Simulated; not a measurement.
**Ni2Ge: relaxation and properties**

This session takes Ni2Ge and sets out to find the equilibrium cell and compute bands, density of states and charges.

Program: an electronic-structure code. Level of theory: DFT r2SCAN, scalar-relativistic, plane waves, PAW. These are calculated values, not measurements.

## 1. The structure to begin with

The structure is orthorhombic, space group Pnma (No. 62). The conventional cell has a = 5.096 Å, b = 3.788 Å, c = 7.179 Å, α = 90.00°, β = 90.00°, γ = 90.00°. Ni (site symmetry m) is surrounded by 5 Ge at 2.34 to 2.79 Å and 8 Ni at 2.61 to 2.76 Å. Ni (site symmetry m) is surrounded by 5 Ge at 2.40 to 2.60 Å and 8 Ni at 2.61 to 2.76 Å. Around Ge (site symmetry m) lie 9 Ni at 2.34 to 2.60 Å.

Structure file:

```cif
data_structure
_symmetry_space_group_name_H-M 'P 1'
_symmetry_Int_Tables_number 1
_cell_length_a 5.0961
_cell_length_b 3.7880
_cell_length_c 7.1785
_cell_angle_alpha 90.000
_cell_angle_beta 90.000
_cell_angle_gamma 90.000
_cell_volume 138.57
loop_
_atom_site_label
_atom_site_type_symbol
_atom_site_fract_x
_atom_site_fract_y
_atom_site_fract_z
_atom_site_occupancy
Ni1 Ni 0.17095 0.75000 0.44045 1
Ni2 Ni 0.82905 0.25000 0.55955 1
Ni3 Ni 0.67095 0.75000 0.05955 1
Ni4 Ni 0.32905 0.25000 0.94045 1
Ni5 Ni 0.54451 0.75000 0.70656 1
Ni6 Ni 0.45548 0.25000 0.29344 1
Ni7 Ni 0.04451 0.75000 0.79344 1
Ni8 Ni 0.95549 0.25000 0.20656 1
Ge1 Ge 0.21260 0.75000 0.11401 1
Ge2 Ge 0.78740 0.25000 0.88599 1
Ge3 Ge 0.71260 0.75000 0.38599 1
Ge4 Ge 0.28740 0.25000 0.61401 1
```

The structure comes from the Materials Project (structure only).

## 2. Probe: one point at the start

The input, input.yaml:

```yaml
crystal:
  lattice:
    - [5.09612578, 0.0, 0.0]
    - [0.0, 3.78795382, 0.0]
    - [0.0, 0.0, 7.17851986]
  atoms:
    - { symbol: Ni, position: [0.17095228, 0.75, 0.4404533], spin: 2.0 }
    - { symbol: Ni, position: [0.82904772, 0.25, 0.5595467], spin: 2.0 }
    - { symbol: Ni, position: [0.67095228, 0.75, 0.0595467], spin: 2.0 }
    - { symbol: Ni, position: [0.32904772, 0.25, 0.9404533], spin: 2.0 }
    - { symbol: Ni, position: [0.544515, 0.75, 0.70656487], spin: 2.0 }
    - { symbol: Ni, position: [0.455485, 0.25, 0.29343513], spin: 2.0 }
    - { symbol: Ni, position: [0.044515, 0.75, 0.79343513], spin: 2.0 }
    - { symbol: Ni, position: [0.955485, 0.25, 0.20656487], spin: 2.0 }
    - { symbol: Ge, position: [0.212596, 0.75, 0.11400951] }
    - { symbol: Ge, position: [0.787404, 0.25, 0.88599049] }
    - { symbol: Ge, position: [0.712596, 0.75, 0.38599049] }
    - { symbol: Ge, position: [0.287404, 0.25, 0.61400951] }
basis:
  ecutwfc: 500
kpoints:
  mp_grid: { grid: [4, 6, 4] }
hamiltonian:
  xc: r2scan
scf:
  occupations: { method: gaussian, width: 0.1 }
  lower_state_search: "off"
output:
  forces: true
  stress: true
  eigenvalues: true
  populations: true
magnetization:
  spin_polarized: true
```

Launch:

```sh
$ dft run input.yaml --threads 2 --pin off --max-ram 5120MiB --backend cpu --events-out ev --progress --plain --runs-dir out
```

What it wrote (excerpt; [...] marks lines left out):

```text
[...]
this state was not tested for a lower state beside it, because the mixer in use, unlike msr1, does not test its closes by its own steps (another_mixer; see scf.mixing.algorithm and scf.lower_state_search)
SCF converged after 23 iterations
Magnetization: 0.0000 μB (100.0000 up, 100.0000 down)
Absolute magnetization: 0.0000 μB (∫|ρ↑−ρ↓|, with the PAW one-centre terms)
Spin contamination: 0.0000 ħ² per cell (⟨S²⟩ above its minimum at these occupations)
[...]
Free energy (F): -63977.071359 eV
[...]
E sigma→0 (E₀):  -63977.057450 eV
Entropy (-TS):   -0.027819 eV (-2.318 meV/atom)
Fermi energy:    18.008282 eV
[...]
--- Forces (eV/Å), atoms counted from 1 ---
  atom   1  Ni     0.00962938     0.00000000    -0.03941138
  atom   2  Ni    -0.00962938     0.00000000     0.03941138
  atom   3  Ni     0.00962938     0.00000000     0.03941138
  atom   4  Ni    -0.00962938     0.00000000    -0.03941138
  atom   5  Ni    -0.02544362     0.00000000     0.02680554
  atom   6  Ni     0.02544362     0.00000000    -0.02680554
  atom   7  Ni    -0.02544362     0.00000000    -0.02680554
  atom   8  Ni     0.02544362     0.00000000     0.02680554
[...]
--- Stress (GPa, compression-positive) ---
       -0.427432       0.000000       0.000000
        0.000000       0.756592       0.000000
        0.000000       0.000000       0.164628
  P = ⅓ Tr σ = 0.1646 GPa (1.646 kbar)
--- Band table (eV; the first three rows and the last of 72) ---
[...]
--- Löwdin populations: 12 sites ---
  site symbol       q [e]    m [muB]
     0     Ni     17.5418     0.0000
     1     Ni     17.5418     0.0000
     2     Ni     17.5418     0.0000
     3     Ni     17.5418     0.0000
     4     Ni     17.5429     0.0000
     5     Ni     17.5429     0.0000
     6     Ni     17.5429     0.0000
     7     Ni     17.5429     0.0000
     8     Ge     14.5591     0.0000
     9     Ge     14.5591     0.0000
    10     Ge     14.5591     0.0000
    11     Ge     14.5591     0.0000
  spilling = 0.007125 (of n_electrons = 200.000000)
```

Wall time 6.9 min (2 threads of Intel Xeon at 2.50GHz (Skylake/Cascade Lake), shared host); peak memory 1.6 GiB.

Per atom:

```
atom  Löwdin electrons
 Ni1             17.54
 Ni2             17.54
 Ni3             17.54
 Ni4             17.54
 Ni5             17.54
 Ni6             17.54
 Ni7             17.54
 Ni8             17.54
 Ge9             14.56
Ge10             14.56
Ge11             14.56
Ge12             14.56
```

The Löwdin counts miss 1.43 of the 200 electrons, which the atomic orbitals do not span, so they are no charges.

Read-out: pressure 0.2 GPa, largest force 0.04 eV/Å, gap on this mesh none (metal). By this gap the next run takes a mesh of 8×10×6.

## 3. Relaxing cell and atoms

The input, input.yaml:

```yaml
crystal:
  lattice:
    - [5.09612578, 0.0, 0.0]
    - [0.0, 3.78795382, 0.0]
    - [0.0, 0.0, 7.17851986]
  atoms:
    - { symbol: Ni, position: [0.17095228, 0.75, 0.4404533] }
    - { symbol: Ni, position: [0.82904772, 0.25, 0.5595467] }
    - { symbol: Ni, position: [0.67095228, 0.75, 0.0595467] }
    - { symbol: Ni, position: [0.32904772, 0.25, 0.9404533] }
    - { symbol: Ni, position: [0.544515, 0.75, 0.70656487] }
    - { symbol: Ni, position: [0.455485, 0.25, 0.29343513] }
    - { symbol: Ni, position: [0.044515, 0.75, 0.79343513] }
    - { symbol: Ni, position: [0.955485, 0.25, 0.20656487] }
    - { symbol: Ge, position: [0.212596, 0.75, 0.11400951] }
    - { symbol: Ge, position: [0.787404, 0.25, 0.88599049] }
    - { symbol: Ge, position: [0.712596, 0.75, 0.38599049] }
    - { symbol: Ge, position: [0.287404, 0.25, 0.61400951] }
basis:
  ecutwfc: 500
kpoints:
  mp_grid: { grid: [8, 10, 6] }
hamiltonian:
  xc: r2scan
scf:
  occupations: { method: gaussian, width: 0.1 }
output:
  forces: true
  stress: true
  eigenvalues: true
relax:
  adjacent_minimum: "off"
  f_tol: 0.005
  max_steps: 80
  cell: { stress_tol: 0.05 }
```

Launch:

```sh
$ dft run input.yaml --threads 2 --pin off --max-ram 5120MiB --backend cpu --events-out ev --progress --plain --runs-dir out
```

What it wrote:

```text
Warning: RAYON_NUM_THREADS=2 ignored (pool sized by the plan → 2); use --threads N
Engine: dft, x86_64-unknown-linux-gnu
Pseudopotentials: kind: paw
Pseudopotential: Ni, paw, valence charge 18, recommended cutoff 500 eV (meta_gga), Ni.paw
Pseudopotential: Ge, paw, valence charge 14, recommended cutoff 500 eV (meta_gga), Ge.paw
Functional definition: r2SCAN
  parameter k0 = 0.174
  parameter k1 = 0.065
  parameter a1 = 4.9479
  exchange = r2scan_x(k0 = k0, k1 = k1, a1 = a1)
  correlation = r2scan_c
Crystal: 12 atoms, lattice volume = 138.573 Å³
Basis set: ecut = 500 eV, 3525 PW (Γ), exchange–correlation on 160×120×216 points (64 copies of the dense FFT grid, shifted against one another)
Bands: 120, of which v1, the nominal top of the filled ones, is band 100 counted from 1 (99 counted from 0)
Symmetry: 8 space group operations
Space group: Pnma (ITA 62), of the structure as read, at distance tolerance 5.2e-5 Å
k-points: 120 of 480
Non-local potential: Ni, projectors of the file, l = 0: 3, l = 1: 2, l = 2: 3, l = 3: 1
Non-local potential: Ge, projectors of the file, l = 0: 2, l = 1: 2, l = 2: 3, l = 3: 1
PAW form: soft (Blöchl's): semilocal exchange-correlation on the pseudo side does not see the compensation charge
PAW frozen core: Ni, regenerated for the run's functional (the file was generated under x = pbe(κ = 0.804, μ = 0.2195149727645171), c = pbe(β = 0.06672455060314922))
PAW frozen core: Ge, regenerated for the run's functional (the file was generated under x = pbe(κ = 0.804, μ = 0.2195149727645171), c = pbe(β = 0.06672455060314922))
PAW one-centre angular grid: Ni, 590 points (default); XC on 160 Gauss nodes
PAW one-centre angular grid: Ge, 590 points (default); XC on 160 Gauss nodes
Initial density: superposition of atomic densities (neutral atoms: chi_scale 0, normalization atom), corrected by the library's trained network
Initial wavefunctions: pseudopotential atomic-orbital guess
Functional: x = r2scan, c = r2scan; τ floored in thin density (d = 2e-4 eV/Å³)
SCF iter   1: F=—  HF=-63976.553741 eV  |F-HF|=—  |Δ(HF+E_count)|=         —  Δρ=2.59e-2  dr2=6.11e-1  dr2_τ=3.70e-1  ethr=1.77e-3  ⟨swp⟩=5.2  Hψ=47132  notcnv=0  defer=728
preconditioner: auto → Kerker (q_TF=auto, 2.900 Å⁻¹)  [metal: Δε(μ)=0.007 eV  Ē_g=15.106 eV  σ=0.100 eV  W_gap=0.04  n_scr=52 (ndim 8)  ℏωp=36.8 eV  f_vac=0.000  D(μ)=5.78/eV (n_scr^D=52)]
SCF iter   2: F=—  HF=-63977.091196 eV  |F-HF|=—  |Δ(HF+E_count)|=   5.37e-1  Δρ=1.60e-2  dr2=2.35e-1  dr2_τ=5.62e-3  ethr=3.06e-4  ⟨swp⟩=2.9  Hψ=28980  notcnv=0  defer=1539
SCF iter   3: F=—  HF=-63977.089574 eV  |F-HF|=—  |Δ(HF+E_count)|=   1.62e-3  Δρ=1.93e-2  dr2=3.90e-1  dr2_τ=1.58e-3  ethr=1.18e-4  ⟨swp⟩=2.1  Hψ=24199  notcnv=0  defer=1539
SCF iter   4: F=—  HF=-63977.061828 eV  |F-HF|=—  |Δ(HF+E_count)|=   2.77e-2  Δρ=5.28e-3  dr2=2.76e-2  dr2_τ=1.99e-4  ethr=1.18e-4  ⟨swp⟩=2.0  Hψ=15943  notcnv=0  defer=1539
SCF iter   5: F=—  HF=-63977.057227 eV  |F-HF|=—  |Δ(HF+E_count)|=   4.60e-3  Δρ=1.82e-3  dr2=1.70e-3  dr2_τ=5.78e-5  ethr=1.38e-5  ⟨swp⟩=2.0  Hψ=21205  notcnv=0  defer=1534
SCF iter   6: F=—  HF=-63977.058459 eV  |F-HF|=—  |Δ(HF+E_count)|=   1.23e-3  Δρ=8.51e-4  dr2=4.43e-4  dr2_τ=9.09e-6  ethr=8.50e-7  ⟨swp⟩=2.0  Hψ=22653  notcnv=0  defer=1530
SCF iter   7: F=—  HF=-63977.059018 eV  |F-HF|=—  |Δ(HF+E_count)|=   5.59e-4  Δρ=2.29e-4  dr2=6.07e-5  dr2_τ=1.45e-6  ethr=2.22e-7  ⟨swp⟩=2.0  Hψ=24806  notcnv=0  defer=1530
SCF iter   8: F=—  HF=-63977.059030 eV  |F-HF|=—  |Δ(HF+E_count)|=   1.27e-5  Δρ=1.19e-4  dr2=1.51e-5  dr2_τ=6.53e-8  ethr=3.04e-8  ⟨swp⟩=2.4  Hψ=21484  notcnv=0  defer=1530
SCF iter   9: F=—  HF=-63977.059031 eV  |F-HF|=—  |Δ(HF+E_count)|=   5.04e-7  Δρ=4.35e-5  dr2=2.06e-6  dr2_τ=1.07e-8  ethr=7.56e-9  ⟨swp⟩=2.0  Hψ=20693  notcnv=0  defer=1530
SCF iter  10: F=—  HF=-63977.059031 eV  |F-HF|=—  |Δ(HF+E_count)|=   1.14e-7  Δρ=1.31e-5  dr2=2.15e-7  dr2_τ=1.29e-9  ethr=1.03e-9  ⟨swp⟩=2.0  Hψ=24200  notcnv=0  defer=1530
SCF iter  11: F=—  HF=-63977.059031 eV  |F-HF|=—  |Δ(HF+E_count)|=   1.00e-8  Δρ=1.09e-5  dr2=1.40e-7  dr2_τ=4.17e-10  ethr=5.00e-11  ⟨swp⟩=9.4  Hψ=67604  notcnv=0
SCF iter  12: F=—  HF=-63977.059031 eV  |F-HF|=—  |Δ(HF+E_count)|=   4.34e-9  Δρ=1.24e-5  dr2=1.54e-7  dr2_τ=5.99e-10  ethr=5.00e-11  ⟨swp⟩=4.0  Hψ=50985  notcnv=0
SCF iter  13: F=-63977.059031 eV  HF=-63977.059031 eV  |F-HF|=3.67e-8  |Δ(HF+E_count)|=   6.77e-9  Δρ=6.26e-6  dr2=3.99e-8  dr2_τ=2.38e-10  ethr=5.00e-11  ⟨swp⟩=3.0  Hψ=45324  notcnv=0
SCF 1 converged in 13 iterations: F = -63977.059031 eV  dr2 = 3.99e-8
relax step   1: F+E_penalty+E_count = -63977.05903098 eV  Δ(F+E_penalty+E_count) = +0.000e0 eV  max|allowed force component| = 2.967e-2 eV/Å  Δτ_max = 0.0000 Å  P = +0.186 GPa  Ω = 138.573 Å³  (13 SCF iters, dr2 threshold 1.00e-7 eV, accepted)
[... 13 lines left out ...]
relax step   2: F+E_penalty+E_count = -63977.05927126 eV  Δ(F+E_penalty+E_count) = -2.403e-4 eV  max|allowed force component| = 1.948e-2 eV/Å  Δτ_max = 0.0018 Å  P = +0.069 GPa  Ω = 138.656 Å³  energy of the carried Pulay correction = -9.135e-5 eV  (7 SCF iters, dr2 threshold 2.35e-7 eV, accepted)
[... 13 lines left out ...]
relax step   3: F+E_penalty+E_count = -63977.05947352 eV  Δ(F+E_penalty+E_count) = -2.023e-4 eV  max|allowed force component| = 3.235e-3 eV/Å  Δτ_max = 0.0041 Å  P = +0.001 GPa  Ω = 138.700 Å³  energy of the carried Pulay correction = -1.389e-4 eV  (8 SCF iters, dr2 threshold 4.59e-8 eV, accepted)
[... 12 lines left out ...]
relax step   4: F+E_penalty+E_count = -63977.05962180 eV  Δ(F+E_penalty+E_count) = -1.483e-4 eV  max|allowed force component| = 3.197e-3 eV/Å  Δτ_max = 0.0000 Å  P = +0.002 GPa  Ω = 138.700 Å³  stress off target by 1.63e-2 GPa  SCF on the basis re-selected at this cell (its energy is not comparable with the rows above)  (7 SCF iters)
basis re-selected at this cell: Δ(F+E_penalty+E_count) = -1.483e-4 eV, ΔP = +0.001 GPa vs the last step (what re-selecting the basis moved, of the pressure what is left beyond the Pulay correction that the steps carried, after the strain that the cell walked since its last selection, with what the two solves' SCF thresholds leave and, on support functions, any second-order correction that the steps lacked; it is no measure of the basis error at this ecutwfc). This SCF's stress stands 1.63e-2 GPa from its target on what of the cell is left free (relax.cell.stress_tol is 5.00e-2 GPa) and its largest allowed force component is 3.20e-3 eV/Å (relax.f_tol is 5.00e-3 eV/Å): within both
SCF converged after 7 iterations
Free energy (F): -63977.059622 eV
Harris-Foulkes:  -63977.059622 eV  (|F-HF|=4.44e-10)
Internal energy: -63977.029669 eV  (E = F + TS)
E sigma→0 (E₀):  -63977.044645 eV
Entropy (-TS):   -0.029953 eV (-2.496 meV/atom)
Fermi energy:    17.965343 eV
--- Per-component energies (eV) ---
  E_band       = -2630.062551
  E_kinetic    = 2734.764491
  E_local      = -35785.838198  (includes V_loc(G=0)·N_el)
  E_nonlocal   = 6850.785022
  E_hartree    = 15287.275127
  E_xc         = -911.821942
  E_vxc        = -1215.975544  (∫ρ·V_xc dr)
  E_paw        = -21336.968073  (= ΣΔE_a)
  E_vpaw       = -5873.707901  (= ΣTr[D̂ρ^β])
  E_aug_tail   = 0.001911  (compensation charges beyond the density's cutoff)
  E_vtau       = 85.357228  (kinetic-family band-sum trace: ∫τ·v_τ [+ j·A + Jᵃ·Aᵃ] dr)
  E_ewald      = -30808.484395
  E_core_change = -6.743612  (= ΣΔE_core)
  E_smearing   = -0.029953  (= −TS)
  E_closure    = 0.000000  (closes the sum)
  Σ components = -63977.059622   (vs F -63977.059622, Δ=0.00e0)
--- Forces (eV/Å), atoms counted from 1 ---
  atom   1  Ni     0.00099330     0.00000000     0.00132647
  atom   2  Ni    -0.00099330     0.00000000    -0.00132647
  atom   3  Ni     0.00099330     0.00000000    -0.00132647
  atom   4  Ni    -0.00099330     0.00000000     0.00132647
  atom   5  Ni    -0.00054600    -0.00000000    -0.00070825
  atom   6  Ni     0.00054600     0.00000000     0.00070825
  atom   7  Ni    -0.00054600     0.00000000     0.00070825
  atom   8  Ni     0.00054600     0.00000000    -0.00070825
  atom   9  Ge    -0.00079741     0.00000000    -0.00319651
  atom  10  Ge     0.00079741     0.00000000     0.00319651
  atom  11  Ge    -0.00079741     0.00000000     0.00319651
  atom  12  Ge     0.00079741     0.00000000    -0.00319651
  max |Σ_I F_I| component: 5.20e-18 eV/Å
--- Stress (GPa, compression-positive) ---
        0.004865       0.000000       0.000000
        0.000000       0.016312       0.000000
        0.000000       0.000000      -0.014102
  P = ⅓ Tr σ = 0.0024 GPa (0.024 kbar)
--- Band table (eV; the first three rows and the last of 120) ---
  k-point 0: bands = ["-89.0621", "-89.0618", "-89.0582", "-89.0582", "-88.9130", "-88.9128", "-88.9074", "-88.9073", "-48.0645", "-48.0627", "-48.0608", "-48.0575", "-48.0265", "-48.0191", "-48.0041", "-47.9985", "-47.9625", "-47.9600", "-47.9390", "-47.9372", "-47.9159", "-47.9156", "-47.9149", "-47.9148", "-47.8686", "-47.8654", "-47.8342", "-47.8338", "-47.8073", "-47.8018", "-47.7740", "-47.7733", "-7.5697", "-7.5660", "-7.5625", "-7.5617", "-7.5556", "-7.5530", "-7.5502", "-7.5429", "-7.5381", "-7.5327", "-7.5302", "-7.5222", "-7.5143", "-7.5133", "-7.5064", "-7.5054", "-7.5043", "-7.5037", "-7.5001", "-7.4932", "4.3421", "6.8575", "6.9414", "8.6502", "11.1521", "11.5840", "12.6249", "12.8595", "13.1399", "13.2279", "13.5956", "13.8589", "13.9084", "13.9513", "14.0989", "14.3407", "14.7060", "14.8020", "14.8160", "14.8210", "14.9179", "14.9973", "15.3812", "15.5664", "15.5691", "15.5978", "15.7626", "15.8409", "15.8907", "15.9284", "16.1301", "16.1693", "16.1877", "16.2033", "16.2337", "16.3624", "16.3844", "16.4714", "16.5027", "16.6418", "16.6796", "16.7531", "16.8471", "16.9172", "17.0816", "17.1047", "17.3186", "17.7110", "18.3771", "18.8214", "19.9856", "20.2678", "20.6231", "20.9706", "21.6035", "21.6305", "22.5002", "22.5897", "22.8995", "23.4366", "24.6382", "25.0082", "25.2672", "25.9902", "26.9182", "26.9308", "27.2100", "27.4669"]
[... 3 lines left out ...]
--- Relaxed structure (3 steps of the walk, 3 accepted, 1 SCFs on fresh bases) ---
  F+E_penalty+E_count = -63977.05962180 eV   max|allowed force component| = 3.197e-3 eV/Å   (the final SCF, on the basis selected at the relaxed cell)
  cell:  # Å, volume = 138.6997 Å³
    - [5.099064542820603, 0.0, 0.0]
    - [0.0, 3.7860023775647664, 0.0]
    - [0.0, 0.0, 7.184623271562498]
  atoms:
    - { symbol: Ni, position: [0.17075293891653562, 0.7499999999999999, 0.4396356365288481] }
    - { symbol: Ni, position: [0.8292470610834642, 0.25, 0.5603643634711518] }
    - { symbol: Ni, position: [0.6707529389165355, 0.7499999999999999, 0.060364363471151865] }
    - { symbol: Ni, position: [0.32924706108346424, 0.25, 0.9396356365288481] }
    - { symbol: Ni, position: [0.5437572522121423, 0.7499999999999999, 0.706956977309235] }
    - { symbol: Ni, position: [0.4562427477878575, 0.25, 0.293043022690765] }
    - { symbol: Ni, position: [0.043757252212142515, 0.7499999999999999, 0.7930430226907649] }
    - { symbol: Ni, position: [0.9562427477878574, 0.25, 0.206956977309235] }
    - { symbol: Ge, position: [0.21257683827894658, 0.7499999999999999, 0.11354245744687284] }
    - { symbol: Ge, position: [0.7874231617210534, 0.25, 0.8864575425531269] }
    - { symbol: Ge, position: [0.7125768382789465, 0.7499999999999999, 0.38645754255312714] }
    - { symbol: Ge, position: [0.28742316172105337, 0.25, 0.6135424574468729] }
```

Run time: 19 min. Hardware: 2 threads of Intel Xeon at 2.50GHz (Skylake/Cascade Lake), shared host; peak memory 2 GiB.

Step by step:

| step | energy from step 1 (eV/cell) | largest force component (eV/Å) | pressure (GPa) | volume (Å³) |
| --- | --- | --- | --- | --- |
| 1 | 0.0000 | 0.0297 | 0.19 | 138.57 |
| 2 | -0.0002 | 0.0195 | 0.07 | 138.66 |
| 3 | -0.0004 | 0.0032 | 0.00 | 138.70 |
| 4 | -0.0006 | 0.0032 | 0.00 | 138.70 |

Step 1 is the start. Step 4 repeats the geometry before it on a plane-wave basis chosen anew for that cell, so its energy need not be comparable with the rows above.

|  | before | after | change |
| --- | --- | --- | --- |
| a (Å) | 5.096 | 5.099 | +0.1 % |
| b (Å) | 3.788 | 3.786 | -0.1 % |
| c (Å) | 7.179 | 7.185 | +0.1 % |
| volume (Å³/atom) | 11.55 | 11.56 | +0.1 % |
| shortest distance (Å) | 2.343 | 2.345 | +0.1 % |
| space group (0.01 Å) | Pnma | Pnma | same |

Forces and stress were held to the start's 8 operations: a distortion of lower symmetry was not tested.

[end of part 1 of 2]
